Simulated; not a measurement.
**FH₄NSiZn: a spread of methods and bases**

Aim: run FH₄NSiZn under a spread of inputs, and see what each costs and gives.

The runs use an electronic-structure code, Gaussian basis; the settings change from run to run.

### Step 1. The geometry

An earlier PBE0-D4 in a triple-zeta def2 set relaxation fixed the geometry.

8 atoms, charge 0, spin multiplicity 1.

Atoms are counted from 1 here; the program's logs count them from 0.

Bond lengths: N1–Zn2 1.818 Å, N1–H5 1.009 Å, N1–H6 1.009 Å, Zn2–Si3 2.358 Å, Si3–F4 1.615 Å, Si3–H7 1.490 Å, Si3–H8 1.490 Å. Angles: Zn2–N1–H5 121.4°, Zn2–N1–H6 121.4°, H5–N1–H6 109.1°, N1–Zn2–Si3 176.3°, Zn2–Si3–F4 109.8°, Zn2–Si3–H7 113.2°, Zn2–Si3–H8 113.3°, F4–Si3–H7 106.6°, F4–Si3–H8 106.6°, H7–Si3–H8 106.7°.

### Step 2. B97/aug-pcseg-2

Options: atoms shaken by 0.08 Å, a grid of angular degree 11, relativity set to scalar.

Contents of in.yaml:

```yaml
crystal:
  periodic: [false, false, false]
  atoms:
    - {symbol: N, position_ang: [-1.030703, 2.133865, -0.324495]}
    - {symbol: Zn, position_ang: [-0.222351, 0.583369, -0.094318]}
    - {symbol: Si, position_ang: [0.792963, -1.458569, 0.302733]}
    - {symbol: F, position_ang: [0.967219, -2.427946, -0.988834]}
    - {symbol: H, position_ang: [-1.953861, 2.416426, -0.464420]}
    - {symbol: H, position_ang: [-0.525437, 2.882997, -0.718182]}
    - {symbol: H, position_ang: [2.274303, -1.485153, 0.897526]}
    - {symbol: H, position_ang: [-0.057611, -2.349671, 1.271172]}
basis:
  gaussian: {orbitals: aug-pcseg-2, final_grid: {core_spheres: 5, valence_spheres: 4, degree: 11}}
hamiltonian: {xc: {name: B97}, pseudopotentials: {relativity: scalar}}
output: {forces: true}
```

Started as:

```
> dft run in.yaml --threads 4 --pin off --events-out ev --progress --plain --max-ram 10444MiB
```

The program printed:

```text
Functional definition: B97
  name "B97"
  cite "Becke, J. Chem. Phys. 107, 8554 (1997) doi:10.1063/1.475007"
  parameter cx = 0.1943
  parameter cx0 = 0.8094
  parameter cx1 = 0.5073
  parameter cx2 = 0.7481
  parameter css0 = 0.1737
  parameter css1 = 2.3487
  parameter css2 = -2.4868
  parameter cos0 = 0.9454
  parameter cos1 = 0.7471
  parameter cos2 = -4.5961
  exchange = spin_sum(e_x_unif_s*poly(b97_u_x, cx0, cx1, cx2)) + cx*exact_x
  correlation = spin_sum(e_c_pw_same_spin*poly(b97_u_same, css0, css1, css2))
      + integral(e_c_pw_opposite_spin*poly(b97_u_opposite, cos0, cos1, cos2))
1556 factors; their error is unknown
mean field evaluation 1: about -60935.7108 eV, gradient 8.6e1 eV
mean field evaluation 2: about -60882.9966 eV, gradient 1.7e2 eV
mean field evaluation 4: about -60947.5621 eV, gradient 1.6e1 eV
mean field evaluation 8: about -60947.8857 eV, gradient 8.5e-2 eV
mean field evaluation 16: about -60948.0496 eV, gradient 7.5e-4 eV
mean field -60948.04955148 eV, -2239.7995089452 hartree, gradient 2.2e-5 eV, S^2 0.000000; 0 other end points of the search recorded, 0 dependent functions left out
the calculation of the forces begins
reference -60948.04960953 eV, -2239.7995110784 hartree; 32, 32 occupied and 283, 283 virtual orbitals, 1556 factors
Total energy: -60948.04960953 eV, -2239.7995110784 hartree
Relativity: scalar
Atom 0 at    -1.030703     2.133865    -0.324495 Å, force     0.486814     0.360654     0.144683 eV/Å
Atom 1 at    -0.222351     0.583369    -0.094318 Å, force     0.250466    -0.886531     0.043564 eV/Å
Atom 2 at     0.792963    -1.458569     0.302733 Å, force     1.081930    -1.587476     1.168246 eV/Å
Atom 3 at     0.967219    -2.427946    -0.988834 Å, force    -0.141579     0.267768    -0.165183 eV/Å
Atom 4 at    -1.953861     2.416426    -0.464420 Å, force    -1.899580    -0.163935     0.089253 eV/Å
Atom 5 at    -0.525437     2.882997    -0.718182 Å, force     1.109762     0.860479    -0.364472 eV/Å
Atom 6 at     2.274303    -1.485153     0.897526 Å, force    -1.416870     0.340251    -0.388399 eV/Å
Atom 7 at    -0.057611    -2.349671     1.271172 Å, force     0.529057     0.808790    -0.527692 eV/Å
Dipole moment:    -0.163915     0.463767     0.031677 e Å
```

Run time: 7 s. Hardware: 4 threads of Arm Neoverse V2, shared host; peak memory 1.2 GiB.

Largest force 2.248 eV/Å, dipole 2.37 D.

### Step 3. PBEsol/def2-TZVPD

Set apart from the defaults: coordinates scaled by 0.96, a grid of angular degree 23, the search for lower states set to off.

Contents of in.yaml:

```yaml
crystal:
  periodic: [false, false, false]
  atoms:
    - {symbol: N, position_ang: [-0.960855, 2.074179, -0.276057]}
    - {symbol: Zn, position_ang: [-0.232757, 0.501429, -0.068201]}
    - {symbol: Si, position_ang: [0.728666, -1.506748, 0.342151]}
    - {symbol: F, position_ang: [0.802462, -2.332350, -0.967547]}
    - {symbol: H, position_ang: [-1.912817, 2.174260, -0.421698]}
    - {symbol: H, position_ang: [-0.493927, 2.790122, -0.730883]}
    - {symbol: H, position_ang: [2.067220, -1.401537, 0.836310]}
    - {symbol: H, position_ang: [0.001997, -2.299347, 1.285925]}
basis:
  gaussian: {orbitals: def2-TZVPD, final_grid: {core_spheres: 8, valence_spheres: 7, degree: 23}}
hamiltonian: {xc: {name: PBEsol}}
scf: {lower_state_search: off}
```

The command is unchanged.

The program printed:

```text
Functional definition: PBEsol
  name "PBEsol"
  cite "Perdew et al., Phys. Rev. Lett. 100, 136406 (2008) doi:10.1103/PhysRevLett.100.136406"
  cite "Perdew, Burke & Ernzerhof, Phys. Rev. Lett. 77, 3865 (1996) doi:10.1103/PhysRevLett.77.3865"
  parent pbesol
  exchange = pbesol_x
  correlation = pbesol_c
these checks for a lower state are left out or cut short: stability, starts, cluster_reference, orbital_swaps, neighbouring_geometries, increment
1319 factors; their error is unknown
mean field evaluation 1: about -60474.6460 eV, gradient 1.1e2 eV
mean field evaluation 2: about -60387.5035 eV, gradient 2.4e2 eV
mean field evaluation 4: about -60489.5508 eV, gradient 3.0e1 eV
mean field evaluation 8: about -60491.2590 eV, gradient 4.1e-1 eV
mean field evaluation 16: about -60491.2198 eV, gradient 1.8e-4 eV
mean field -60491.21976246 eV, -2223.0113238489 hartree, gradient 3.4e-6 eV, S^2 0.000000; 0 other end points of the search recorded, 0 dependent functions left out
reference -60491.21983716 eV, -2223.0113265940 hartree; 32, 32 occupied and 175, 175 virtual orbitals, 1319 factors
Total energy: -60491.21983716 eV, -2223.0113265940 hartree
Checks for a lower state left out: stability, starts, cluster_reference, orbital_swaps, neighbouring_geometries, increment
```

It took 0.75 s on 4 threads of Arm Neoverse V2, shared host; peak memory 0.26 GiB.

### Step 4. PBEsol/def2-TZVP

Options: charge +1, multiplicity 2, the search for lower states set to off.

Contents of in.yaml:

```yaml
crystal:
  periodic: [false, false, false]
  atoms:
    - {symbol: N, position_ang: [-1.000890, 2.160603, -0.287559]}
    - {symbol: Zn, position_ang: [-0.242455, 0.522322, -0.071042]}
    - {symbol: Si, position_ang: [0.759027, -1.569529, 0.356408]}
    - {symbol: F, position_ang: [0.835897, -2.429531, -1.007862]}
    - {symbol: H, position_ang: [-1.992517, 2.264855, -0.439269]}
    - {symbol: H, position_ang: [-0.514507, 2.906377, -0.761337]}
    - {symbol: H, position_ang: [2.153354, -1.459934, 0.871156]}
    - {symbol: H, position_ang: [0.002080, -2.395153, 1.339505]}
basis:
  gaussian: {orbitals: def2-TZVP}
total_charge: 1
magnetization: {spin_polarized: true, initial_magnetization: 1}
hamiltonian: {xc: {name: PBEsol}}
scf: {lower_state_search: off}
```

The command is unchanged.

The program printed:

```text
Functional definition: PBEsol
  name "PBEsol"
  cite "Perdew et al., Phys. Rev. Lett. 100, 136406 (2008) doi:10.1103/PhysRevLett.100.136406"
  cite "Perdew, Burke & Ernzerhof, Phys. Rev. Lett. 77, 3865 (1996) doi:10.1103/PhysRevLett.77.3865"
  parent pbesol
  exchange = pbesol_x
  correlation = pbesol_c
these checks for a lower state are left out or cut short: stability, starts, cluster_reference, orbital_swaps, neighbouring_geometries, increment
1199 factors; their error is unknown
mean field evaluation 1: about -60446.0390 eV, gradient 1.1e2 eV
mean field evaluation 2: about -60137.4598 eV, gradient 2.8e2 eV
mean field evaluation 4: about -60460.9282 eV, gradient 7.3e1 eV
mean field evaluation 8: about -60482.0385 eV, gradient 9.3e0 eV
mean field evaluation 16: about -60482.6629 eV, gradient 2.0e-1 eV
mean field -60482.66305481 eV, -2222.6968706426 hartree, gradient 7.2e-6 eV, S^2 0.754656; 0 other end points of the search recorded, 0 dependent functions left out
reference -60482.66310007 eV, -2222.6968723059 hartree; 32, 31 occupied and 139, 140 virtual orbitals, 1199 factors
Total energy: -60482.66310007 eV, -2222.6968723059 hartree
Checks for a lower state left out: stability, starts, cluster_reference, orbital_swaps, neighbouring_geometries, increment
```

It took 1.6 s on 4 threads of Arm Neoverse V2, shared host.

⟨S²⟩ 0.755.

### Step 5. B97/x2c-TZVPPall

Edit in.yaml of step 4 so:

```diff
@@ -12,6 +12,3 @@
 basis:
-  gaussian: {orbitals: def2-TZVP}
-total_charge: 1
-magnetization: {spin_polarized: true, initial_magnetization: 1}
-hamiltonian: {xc: {name: PBEsol}}
-scf: {lower_state_search: off}
+  gaussian: {orbitals: x2c-TZVPPall}
+hamiltonian: {xc: {name: B97}}
```

Launched as before.

The program printed:

```text
Functional definition: B97
  name "B97"
  cite "Becke, J. Chem. Phys. 107, 8554 (1997) doi:10.1063/1.475007"
  parameter cx = 0.1943
  parameter cx0 = 0.8094
  parameter cx1 = 0.5073
  parameter cx2 = 0.7481
  parameter css0 = 0.1737
  parameter css1 = 2.3487
  parameter css2 = -2.4868
  parameter cos0 = 0.9454
  parameter cos1 = 0.7471
  parameter cos2 = -4.5961
  exchange = spin_sum(e_x_unif_s*poly(b97_u_x, cx0, cx1, cx2)) + cx*exact_x
  correlation = spin_sum(e_c_pw_same_spin*poly(b97_u_same, css0, css1, css2))
      + integral(e_c_pw_opposite_spin*poly(b97_u_opposite, cos0, cos1, cos2))
1390 factors; their error is unknown
mean field evaluation 1: about -61026.3532 eV, gradient 8.2e1 eV
mean field evaluation 2: about -60973.2361 eV, gradient 1.7e2 eV
mean field evaluation 4: about -61037.0714 eV, gradient 1.4e1 eV
mean field evaluation 8: about -61037.3203 eV, gradient 1.1e-1 eV
mean field evaluation 16: about -61037.4816 eV, gradient 3.3e-4 eV
mean field -61037.48155163 eV, -2243.0860743316 hartree, gradient 5.8e-5 eV, S^2 0.000000; 0 other end points of the search recorded, 0 dependent functions left out
reference -61037.48157941 eV, -2243.0860753522 hartree; 32, 32 occupied and 192, 192 virtual orbitals, 1390 factors
Total energy: -61037.48157941 eV, -2243.0860753522 hartree
Relativity: scalar
```

Run time: 4.4 s. Hardware: 4 threads of Arm Neoverse V2, shared host; peak memory 0.48 GiB.

### Step 6. HSE06/aug-cc-pVDZ

This run has multiplicity 3, atoms shaken by 0.08 Å, D3(BJ) with three-body dispersion, the search for lower states set to full.

Contents of in.yaml:

```yaml
crystal:
  periodic: [false, false, false]
  atoms:
    - {symbol: N, position_ang: [-0.908369, 2.177085, -0.114811]}
    - {symbol: Zn, position_ang: [-0.267531, 0.606385, -0.050450]}
    - {symbol: Si, position_ang: [0.837147, -1.548471, 0.583885]}
    - {symbol: F, position_ang: [0.773218, -2.334727, -0.930579]}
    - {symbol: H, position_ang: [-1.996961, 2.384833, -0.439801]}
    - {symbol: H, position_ang: [-0.584925, 3.025776, -0.985517]}
    - {symbol: H, position_ang: [2.169216, -1.330311, 0.866406]}
    - {symbol: H, position_ang: [-0.074023, -2.364868, 1.376945]}
basis:
  gaussian: {orbitals: aug-cc-pVDZ}
magnetization: {spin_polarized: true, initial_magnetization: 2}
hamiltonian: {xc: {name: HSE06}, dispersion: d3bjatm}
scf: {lower_state_search: full}
```

The command is unchanged.

The program printed:

```text
Functional definition: HSE06
  name "HSE06"
  cite "Heyd, Scuseria & Ernzerhof, J. Chem. Phys. 118, 8207 (2003) doi:10.1063/1.1564060"
  cite "Krukau, Vydrov, Izmaylov & Scuseria, J. Chem. Phys. 125, 224106 (2006) doi:10.1063/1.2404663"
  cite "Heyd & Scuseria, J. Chem. Phys. 120, 7274 (2004) doi:10.1063/1.1668634"
  cite "Ernzerhof & Perdew, J. Chem. Phys. 109, 3313 (1998) doi:10.1063/1.476928"
  cite "Perdew, Burke & Ernzerhof, Phys. Rev. Lett. 77, 3865 (1996) doi:10.1103/PhysRevLett.77.3865"
  parent pbe
  parameter a = 0.25
  parameter omega = 0.11/bohr
  # The whole range is PBE's own exchange, as in plane waves. The composition of these papers is wPBEh.
  exchange = pbe_x - a*pbe_x_sr(omega) + a*exact_x_sr(omega)
  correlation = pbe_c
1753 factors; their error is unknown
181 factors; integrals over basis functions are off by at most 4.9e-6 eV
mean field evaluation 1: about -60540.6535 eV, gradient 5.5e1 eV
mean field evaluation 2: about -60487.5747 eV, gradient 1.1e2 eV
mean field evaluation 4: about -60545.2411 eV, gradient 3.1e1 eV
mean field evaluation 8: about -60551.7783 eV, gradient 2.2e0 eV
mean field evaluation 16: about -60552.1139 eV, gradient 6.3e-2 eV
mean field evaluation 32: about -60552.1139 eV, gradient 1.8e-5 eV
mean field evaluation 64: about -60540.0974 eV, gradient 5.7e1 eV
mean field evaluation 96: about -60551.6808 eV, gradient 4.3e0 eV
mean field evaluation 128: about -60551.8084 eV, gradient 9.2e-1 eV
mean field evaluation 160: about -60551.8137 eV, gradient 6.8e-2 eV
mean field evaluation 192: about -60552.1138 eV, gradient 8.3e-2 eV
mean field evaluation 224: about -60552.1139 eV, gradient 1.1e-2 eV
mean field -60552.11389740 eV, -2225.2491420326 hartree, gradient 1.8e-5 eV, S^2 2.007298; 14 other end points of the search recorded, 0 dependent functions left out
reference -60552.11400743 eV, -2225.2491460760 hartree; 33, 31 occupied and 135, 137 virtual orbitals, 1753 factors
Total energy: -60552.21326368 eV, -2225.2527936761 hartree
```

Wall time 38 s (4 threads of Arm Neoverse V2, shared host); peak memory 0.97 GiB.

⟨S²⟩ 2.007.

[end of part 1 of 2]
